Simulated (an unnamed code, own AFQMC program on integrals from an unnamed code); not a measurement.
# SiGeH (doublet): quantum Monte Carlo beside coupled cluster at scale of all distances = 2.433, cc-pVDZ

Aim: compute SiGeH (doublet) with auxiliary-field quantum Monte Carlo on the same integrals as coupled cluster, and set the energies side by side.

Computed with the unnamed code, Gaussian basis, and an in-house AFQMC program on its integrals; all values are calculated. Level: cc-pVDZ, frozen cores.

The runs, in order: PBE (unrestricted); r2SCAN (unrestricted); PBE0 (unrestricted); B3LYP (unrestricted); B2PLYP (unrestricted); CCSD(T) on ROHF; Phaseless AFQMC, CISD trial on ROHF; Phaseless AFQMC, single-determinant trial on ROHF; CCSD(T) on UHF; CCSDT(Q) on UHF; Phaseless AFQMC, CISD trial on UHF; Phaseless AFQMC, single-determinant trial on UHF.

10 further runs of the same task are left out: 1 for a known fault of the program, 9 that didn't finish.

## 1. What is computed

The geometry derives from a PBE0/def2-TZVP stationary point (not a proven minimum). All distances are scaled together. No spin-orbit coupling is included. The filled d shell of Ge may be among the frozen orbitals whatever the setting's name suggests; the logs give the count.

3 atoms, charge 0, spin multiplicity 2.

Atoms are counted from 1 here; the program's logs count them from 0.

No contacts short enough for the rule that draws bonds.

## 2. PBE (unrestricted)

in.yaml reads:

```yaml
crystal:
  periodic: [false, false, false]
  atoms:
    - {symbol: Si, position_ang: [0.000000, 0.000000, 0.563273]}
    - {symbol: Ge, position_ang: [0.000000, 0.000000, -4.764878]}
    - {symbol: H, position_ang: [0.000000, 0.000000, 4.201605]}
basis:
  gaussian: {orbitals: cc-pVDZ}
magnetization: {spin_polarized: true, initial_magnetization: 1}
hamiltonian: {xc: {name: PBE}}
output: {orbitals: {seedname: orbitals}}
```

Started as:

```bash
> dft run in.yaml --threads 1 --pin off --events-out ev --progress --plain --max-ram 1382MiB
```

The program printed, cut to the lines that bear on the results:

```text
Functional definition: PBE
  name "PBE"
  cite "Perdew, Burke & Ernzerhof, Phys. Rev. Lett. 77, 3865 (1996) doi:10.1103/PhysRevLett.77.3865"
  parent pbe
[...]
559 factors; integrals over basis functions are off by at most 2.7e-4 eV
[...]
mean field -64390.16503014 eV, -2366.2949196364 hartree, gradient 1.4e-6 eV, S^2 2.645042; 33 other end points of the search recorded, 0 dependent functions left out
reference -64390.16507649 eV, -2366.2949213396 hartree; 24, 23 occupied and 26, 27 virtual orbitals, 559 factors
Total energy: -64390.16507649 eV, -2366.2949213396 hartree
```

Wall time 47 s (1 thread of Arm Neoverse V2, shared host).

From the report: ⟨S²⟩ of the determinant 2.645 (pure doublet: 0.75). The determinant is far from a pure spin state, so its energy mixes those of several spin states (harmless only where they are near-degenerate, as at dissociation).

## 3. r2SCAN (unrestricted)

in.yaml, as its differences from that of step 2:

```diff
@@ -9,3 +9,2 @@
 magnetization: {spin_polarized: true, initial_magnetization: 1}
-hamiltonian: {xc: {name: PBE}}
-output: {orbitals: {seedname: orbitals}}
+hamiltonian: {xc: {name: r2SCAN}}
```

Same command.

The program printed, cut to the lines that bear on the results:

```text
Functional definition: r2SCAN
  name "r2SCAN"
  cite "Furness, Kaplan, Ning, Perdew & Sun, J. Phys. Chem. Lett. 11, 8208 (2020) doi:10.1021/acs.jpclett.0c02405"
  cite "Furness, Kaplan, Ning, Perdew & Sun, J. Phys. Chem. Lett. 11, 9248 (2020) doi:10.1021/acs.jpclett.0c03077"
  parent r2scan
[...]
559 factors; integrals over basis functions are off by at most 2.7e-4 eV
[...]
mean field -64401.65847322 eV, -2366.7172958790 hartree, gradient 9.5e-7 eV, S^2 2.647772; 35 other end points of the search recorded, 0 dependent functions left out
reference -64401.65848796 eV, -2366.7172964204 hartree; 24, 23 occupied and 26, 27 virtual orbitals, 559 factors
Total energy: -64401.65848796 eV, -2366.7172964204 hartree
```

Wall time 2.2 min (1 thread of Arm Neoverse V2, shared host).

From the report: ⟨S²⟩ of the determinant 2.648 (pure doublet: 0.75). The determinant is far from a pure spin state, so its energy mixes those of several spin states (harmless only where they are near-degenerate, as at dissociation).

## 4. PBE0 (unrestricted)

in.yaml, as its differences from that of step 3:

```diff
@@ -9,2 +9,3 @@
 magnetization: {spin_polarized: true, initial_magnetization: 1}
-hamiltonian: {xc: {name: r2SCAN}}
+hamiltonian: {xc: {name: PBE0}}
+output: {orbitals: {seedname: orbitals}}
```

Launched as before.

The program printed, cut to the lines that bear on the results:

```text
Functional definition: PBE0
  name "PBE0"
  cite "Adamo & Barone, J. Chem. Phys. 110, 6158 (1999) doi:10.1063/1.478522"
  cite "Perdew, Burke & Ernzerhof, Phys. Rev. Lett. 77, 3865 (1996) doi:10.1103/PhysRevLett.77.3865"
  parent pbe
[...]
559 factors; integrals over basis functions are off by at most 2.7e-4 eV
[...]
mean field -64392.42614987 eV, -2366.3780142538 hartree, gradient 1.9e-6 eV, S^2 2.702226; 40 other end points of the search recorded, 0 dependent functions left out
reference -64392.42618465 eV, -2366.3780155318 hartree; 24, 23 occupied and 26, 27 virtual orbitals, 559 factors
Total energy: -64392.42618465 eV, -2366.3780155318 hartree
```

Wall time 81 s (1 thread of Arm Neoverse V2, shared host).

From the report: ⟨S²⟩ of the determinant 2.702 (pure doublet: 0.75). The determinant is far from a pure spin state, so its energy mixes those of several spin states (harmless only where they are near-degenerate, as at dissociation).

## 5. B3LYP (unrestricted)

in.yaml, as its differences from that of step 4:

```diff
@@ -9,3 +9,2 @@
 magnetization: {spin_polarized: true, initial_magnetization: 1}
-hamiltonian: {xc: {name: PBE0}}
-output: {orbitals: {seedname: orbitals}}
+hamiltonian: {xc: {name: B3LYP}}
```

Same command.

The program printed, cut to the lines that bear on the results:

```text
Functional definition: B3LYP
  name "B3LYP"
  cite "Stephens, Devlin, Chabalowski & Frisch, J. Phys. Chem. 98, 11623 (1994) doi:10.1021/j100096a001"
  cite "Becke, Phys. Rev. A 38, 3098 (1988) doi:10.1103/PhysRevA.38.3098"
  cite "Lee, Yang & Parr, Phys. Rev. B 37, 785 (1988) doi:10.1103/PhysRevB.37.785"
  cite "Vosko, Wilk & Nusair, Can. J. Phys. 58, 1200 (1980) doi:10.1139/p80-159"
[...]
559 factors; integrals over basis functions are off by at most 2.7e-4 eV
[...]
mean field -64404.77741855 eV, -2366.8319150058 hartree, gradient 1.2e-6 eV, S^2 2.635283; 23 other end points of the search recorded, 0 dependent functions left out
reference -64404.77769966 eV, -2366.8319253361 hartree; 24, 23 occupied and 26, 27 virtual orbitals, 559 factors
Total energy: -64404.77769966 eV, -2366.8319253361 hartree
```

It took 39 s on 1 thread of Arm Neoverse V2, shared host.

From the report: ⟨S²⟩ of the determinant 2.635 (pure doublet: 0.75). The determinant is far from a pure spin state, so its energy mixes those of several spin states (harmless only where they are near-degenerate, as at dissociation).

## 6. B2PLYP (unrestricted)

in.yaml, as its differences from that of step 5:

```diff
@@ -9,2 +9,3 @@
 magnetization: {spin_polarized: true, initial_magnetization: 1}
-hamiltonian: {xc: {name: B3LYP}}
+hamiltonian: {xc: {name: B2PLYP}}
+correlation: {electrons: outside_noble_gas}
```

Same command.

The program printed, cut to the lines that bear on the results:

```text
Functional definition: B2PLYP
  name "B2PLYP"
  cite "Grimme, J. Chem. Phys. 124, 034108 (2006) doi:10.1063/1.2148954"
  cite "Becke, Phys. Rev. A 38, 3098 (1988) doi:10.1103/PhysRevA.38.3098"
  cite "Lee, Yang & Parr, Phys. Rev. B 37, 785 (1988) doi:10.1103/PhysRevB.37.785"
[...]
559 factors; integrals over basis functions are off by at most 2.7e-4 eV
[...]
mean field -64387.47499269 eV, -2366.1960625834 hartree, gradient 9.0e-11 eV, S^2 2.720145; 23 other end points of the search recorded, 0 dependent functions left out
19 core orbitals not correlated: weight in the atoms' cores, before any rotation towards them, 1.000 or more for the frozen orbitals, at most 0.000 for the correlated occupied ones
reference -64387.47517024 eV, -2366.1960691080 hartree; 5, 4 occupied and 26, 27 virtual orbitals, 559 factors
second order -3.00335919 eV of doubles, -0.00000000 eV of singles
Total energy: -64388.28607722 eV, -2366.2258693899 hartree
```

Run time: 85 s. Hardware: 1 thread of Arm Neoverse V2, shared host.

From the report: ⟨S²⟩ of the determinant 2.720 (pure doublet: 0.75). The determinant is far from a pure spin state, so its energy mixes those of several spin states (harmless only where they are near-degenerate, as at dissociation).

## 7. CCSD(T) on ROHF

in.yaml, as its differences from that of step 6:

```diff
@@ -8,4 +8,3 @@
   gaussian: {orbitals: cc-pVDZ}
-magnetization: {spin_polarized: true, initial_magnetization: 1}
-hamiltonian: {xc: {name: B2PLYP}}
-correlation: {electrons: outside_noble_gas}
+magnetization: {spin_polarized: false, initial_magnetization: 1}
+correlation: {method: ccsd_t, electrons: outside_noble_gas, hamiltonian_folder: ham}
```

Launched as before.

The program printed, cut to the lines that bear on the results:

```text
Functional definition: HF
  name "HF"
  cite "Fock, Z. Phys. 61, 126 (1930) doi:10.1007/BF01340294"
  parent pbe
[...]
559 factors; integrals over basis functions are off by at most 2.7e-4 eV
[...]
mean field -64341.82301076 eV, -2364.5183831914 hartree, gradient 1.6e-6 eV, S^2 0.750000; 29 other end points of the search recorded, 0 dependent functions left out
[...]
determinant -64341.82301076 eV, -2364.5183831914 hartree, with singles and doubles -64346.22484224 eV, -2364.6801475148 hartree
determinant -64341.79963415 eV, -2364.5175241166 hartree, with singles and doubles -64346.21317506 eV, -2364.6797187535 hartree
determinant -64341.74831467 eV, -2364.5156381609 hartree, with singles and doubles -64346.18491583 eV, -2364.6786802461 hartree
determinant -64341.72386442 eV, -2364.5147396305 hartree, with singles and doubles -64346.16290535 eV, -2364.6778713759 hartree
[...]
determinant -64340.51498164 eV, -2364.4703140077 hartree, with singles and doubles -64347.31083784 eV, -2364.7200571167 hartree
determinant -64338.71474749 eV, -2364.4041566232 hartree, with singles and doubles -64348.41567785 eV, -2364.7606592384 hartree
[...]
unrestricted determinant -64345.18869936 eV, -2364.6420699660 hartree, S^2 2.7510
19 core orbitals not correlated: weight in the atoms' cores, before any rotation towards them, 1.000 or more for the frozen orbitals, at most 0.000 for the correlated occupied ones
reference -64338.71474750 eV, -2364.4041566233 hartree; 5, 4 occupied and 26, 27 virtual orbitals, 559 factors
second order -5.95384807 eV of doubles, -0.06615474 eV of singles
cycle   1  -9.70092667 eV  change    3.7e-6 eV  update   1.6e-5
[...]
cycle   4  -9.70092117 eV  change    1.4e-6 eV  update   1.8e-6
perturbative correction -0.33745777 eV, -0.0124013444 hartree
WARN: the results are in doubt because among natural orbitals the method converges to other amplitudes
Total energy: -64348.75312644 eV, -2364.7730602453 hartree
In doubt: among natural orbitals the method converges to other amplitudes
```

Run time: 40 s. Hardware: 1 thread of Arm Neoverse V2, shared host.

From the report: correlation -10.0384 eV; T1 0.460; largest double amplitude 0.20. Mind the lines of doubt at the end of the log.

This run also writes the integrals to the folder ham.

## 8. Phaseless AFQMC, CISD trial on ROHF

It reads the integrals that the CCSD(T) run on this determinant wrote.

Started as:

```bash
> afqmc ham --method phaseless --trial cisd --walkers 60 --populations 1 --least-time 40 --time-step 0.005 --steps-per-block 50 --equilibration-blocks 40 --max-blocks 300 --target-error 0.00072 --factor-cut 1e-05 --start spin_pure --seed 7095 --release-times 0.24,0.51,0.99,1.62,2.4 --release-step 0.03 --release-every 4 --taylor-order 6
```

The program printed:

```text
orbitals 31  electrons 5 4  factors 169 of 559
reference energy -2364.40415662 Eh
Error: the cluster equations did not converge
```

Hardware: 1 thread of Arm Neoverse V2, shared host.

No energy. The run doesn't count as converged. Caveats: other amplitudes.

## 9. Phaseless AFQMC, single-determinant trial on ROHF

It reads the integrals that the CCSD(T) run on this determinant wrote.

Started as:

```bash
> afqmc ham --method phaseless --trial hf --walkers 120 --populations 1 --least-time 40 --time-step 0.005 --steps-per-block 20 --equilibration-blocks 160 --max-blocks 600 --target-error 0.00216 --factor-cut 1e-05 --start spin_pure --seed 7908 --taylor-order 6
```

The program printed:

```text
orbitals 31  electrons 5 4  factors 169 of 559
reference energy -2364.40415662 Eh
energy of the start -2364.404193 Eh
 block  time / (1/Eh)  mean weight  energy / Eh
     1     0.100  1.0006  -2364.422939
     2     0.200  1.0013  -2364.439423
     3     0.300  1.0004  -2364.455698
     4     0.400  1.0002  -2364.469088
     5     0.500  1.0002  -2364.480511
     6     0.600  1.0003  -2364.489708
     7     0.700  1.0011  -2364.502745
     8     0.800  1.0004  -2364.512201
     9     0.900  1.0009  -2364.524937
    10     1.000  1.0004  -2364.532456
    20     2.000  0.9997  -2364.574553
    39     3.900  0.9998  -2364.614310
    58     5.800  1.0002  -2364.624531
    77     7.700  0.9985  -2364.638115
    96     9.600  1.0007  -2364.627613
   115    11.500  1.0010  -2364.715625
   134    13.400  0.9993  -2364.703077
   153    15.300  0.9993  -2364.614819
   172    17.200  1.0008  -2364.741732
   191    19.100  0.9992  -2364.640573
   210    21.000  0.9995  -2364.619527
   229    22.900  0.9986  -2364.597053
   248    24.800  1.0002  -2364.621412
   267    26.700  0.9999  -2364.643681
   286    28.600  1.0002  -2364.694877
   305    30.500  1.0003  -2364.606837
   324    32.400  1.0017  -2364.728868
   343    34.300  0.9992  -2364.669589
   362    36.200  1.0005  -2364.674330
   381    38.100  1.0004  -2364.645706
   400    40.000  0.9987  -2364.619769
   419    41.900  0.9999  -2364.662496
   438    43.800  0.9967  -2364.649313
   457    45.700  1.0003  -2364.635821
   476    47.600  0.9999  -2364.610506
   495    49.500  0.9982  -2364.607991
   514    51.400  0.9997  -2364.629511
   533    53.300  1.0018  -2364.647749
   552    55.200  0.9981  -2364.638288
   571    57.100  0.9990  -2364.618694
   590    59.000  1.0017  -2364.608907
   609    60.900  1.0008  -2364.637610
   628    62.800  0.9973  -2364.620548
   647    64.700  1.0001  -2364.607016
   666    66.600  0.9991  -2364.642872
   685    68.500  0.9995  -2364.632723
   704    70.400  0.9984  -2364.626081
   723    72.300  1.0032  -2364.683192
   742    74.200  0.9986  -2364.680876
blocks merged  error / Eh  count
     1  0.001387  600
     2  0.001810  300
     4  0.002420  150
     8  0.003012  75
    16  0.003752  37
    32  0.003844  18
    64  0.004397  9
energy -2364.643255 +/- 0.003844 Eh
```

Energy -64345.2209 ± 0.1046 eV. Caveats: constraint bias not in the error; error above the target; other amplitudes.

## 10. CCSD(T) on UHF

in.yaml, as its differences from that of step 7:

```diff
@@ -8,3 +8,3 @@
   gaussian: {orbitals: cc-pVDZ}
-magnetization: {spin_polarized: false, initial_magnetization: 1}
+magnetization: {spin_polarized: true, initial_magnetization: 1}
 correlation: {method: ccsd_t, electrons: outside_noble_gas, hamiltonian_folder: ham}
```

Started as:

```bash
> dft run in.yaml --threads 1 --pin off --events-out ev --progress --plain --max-ram 1382MiB
```

The program printed, cut to the lines that bear on the results:

```text
Functional definition: HF
  name "HF"
  cite "Fock, Z. Phys. 61, 126 (1930) doi:10.1007/BF01340294"
  parent pbe
[...]
559 factors; integrals over basis functions are off by at most 2.7e-4 eV
[...]
mean field -64345.18869936 eV, -2364.6420699661 hartree, gradient 7.2e-7 eV, S^2 2.751048; 90 other end points of the search recorded, 0 dependent functions left out
determinant -64345.18869936 eV, -2364.6420699661 hartree, with singles and doubles -64348.47771060 eV, -2364.7629388997 hartree
determinant -64345.17864678 eV, -2364.6417005406 hartree, with singles and doubles -64348.45864747 eV, -2364.7622383427 hartree
determinant -64345.17708812 eV, -2364.6416432610 hartree, with singles and doubles -64348.46971734 eV, -2364.7626451529 hartree
determinant -64345.17190634 eV, -2364.6414528339 hartree, with singles and doubles -64348.46516716 eV, -2364.7624779371 hartree
[...]
determinant -64341.82309680 eV, -2364.5183863534 hartree, with singles and doubles -64346.22484939 eV, -2364.6801477774 hartree
determinant -64340.72088508 eV, -2364.4778808197 hartree, with singles and doubles -64346.36865394 eV, -2364.6854324969 hartree
19 core orbitals not correlated: weight in the atoms' cores, before any rotation towards them, 1.000 or more for the frozen orbitals, at most 0.000 for the correlated occupied ones
reference -64345.18869936 eV, -2364.6420699661 hartree; 5, 4 occupied and 26, 27 virtual orbitals, 559 factors
second order -2.32910248 eV of doubles, -0.00000000 eV of singles
cycle   1  -3.29127642 eV  change    2.7e-6 eV  update   6.5e-6
cycle   2  -3.29127334 eV  change    3.1e-6 eV  update   5.8e-6
perturbative correction -0.04907543 eV, -0.0018034889 hartree
WARN: the results are in doubt because among natural orbitals the method converges to other amplitudes
Total energy: -64348.52904813 eV, -2364.7648255193 hartree
In doubt: among natural orbitals the method converges to other amplitudes
```

It took 71 s on 1 thread of Arm Neoverse V2, shared host.

From the report: ⟨S²⟩ of the determinant 2.751 (pure doublet: 0.75); correlation -3.3403 eV; T1 0.010; largest double amplitude 0.10. The determinant is far from a pure spin state, so its energy mixes those of several spin states (harmless only where they are near-degenerate, as at dissociation). Mind the lines of doubt at the end of the log.

This run also writes the integrals to the folder ham.

## 11. CCSDT(Q) on UHF

in.yaml, as its differences from that of step 10:

```diff
@@ -9,2 +9,2 @@
 magnetization: {spin_polarized: true, initial_magnetization: 1}
-correlation: {method: ccsd_t, electrons: outside_noble_gas, hamiltonian_folder: ham}
+correlation: {method: ccsdt_q, electrons: outside_noble_gas}
```

The command is unchanged.

The program printed, cut to the lines that bear on the results:

```text
Functional definition: HF
  name "HF"
  cite "Fock, Z. Phys. 61, 126 (1930) doi:10.1007/BF01340294"
  parent pbe
[...]
886 factors; integrals over basis functions are off by at most 1.2e-7 eV
[...]
mean field -64345.18871152 eV, -2364.6420704129 hartree, gradient 6.2e-9 eV, S^2 2.751048; 96 other end points of the search recorded, 0 dependent functions left out
determinant -64345.18871152 eV, -2364.6420704129 hartree, with singles and doubles -64348.47772967 eV, -2364.7629396007 hartree
determinant -64345.17866111 eV, -2364.6417010671 hartree, with singles and doubles -64348.45866830 eV, -2364.7622391082 hartree
determinant -64345.17710098 eV, -2364.6416437335 hartree, with singles and doubles -64348.46973600 eV, -2364.7626458385 hartree
determinant -64345.17191921 eV, -2364.6414533068 hartree, with singles and doubles -64348.46518588 eV, -2364.7624786247 hartree
[...]
determinant -64342.31208518 eV, -2364.5363563449 hartree, with singles and doubles -64347.63518703 eV, -2364.7319767295 hartree
determinant -64341.82315448 eV, -2364.5183884731 hartree, with singles and doubles -64346.22490007 eV, -2364.6801496398 hartree
determinant -64340.72094311 eV, -2364.4778829522 hartree, with singles and doubles -64346.36873044 eV, -2364.6854353083 hartree
19 core orbitals not correlated: weight in the atoms' cores, before any rotation towards them, 1.000 or more for the frozen orbitals, at most 0.000 for the correlated occupied ones
reference -64345.18871152 eV, -2364.6420704129 hartree; 5, 4 occupied and 26, 27 virtual orbitals, 886 factors
second order -2.32911000 eV of doubles, -0.00000000 eV of singles
cycle   1  -2.98518755 eV  change   -6.6e-1 eV  update   7.7e-2
[...]
cycle 163  -3.38118505 eV  change    3.4e-8 eV  update   7.0e-7
perturbative correction -0.00633024 eV, -0.0002326322 hartree
Total energy: -64348.57622681 eV, -2364.7665593037 hartree
```

It took 2.4 min on 1 thread of Arm Neoverse V2, shared host; peak memory 0.31 GiB.

From the report: ⟨S²⟩ of the determinant 2.751 (pure doublet: 0.75); correlation -3.3875 eV; T1 0.024; largest double amplitude 0.36. The determinant is far from a pure spin state, so its energy mixes those of several spin states (harmless only where they are near-degenerate, as at dissociation).

(Continued in part 2 of 2.)
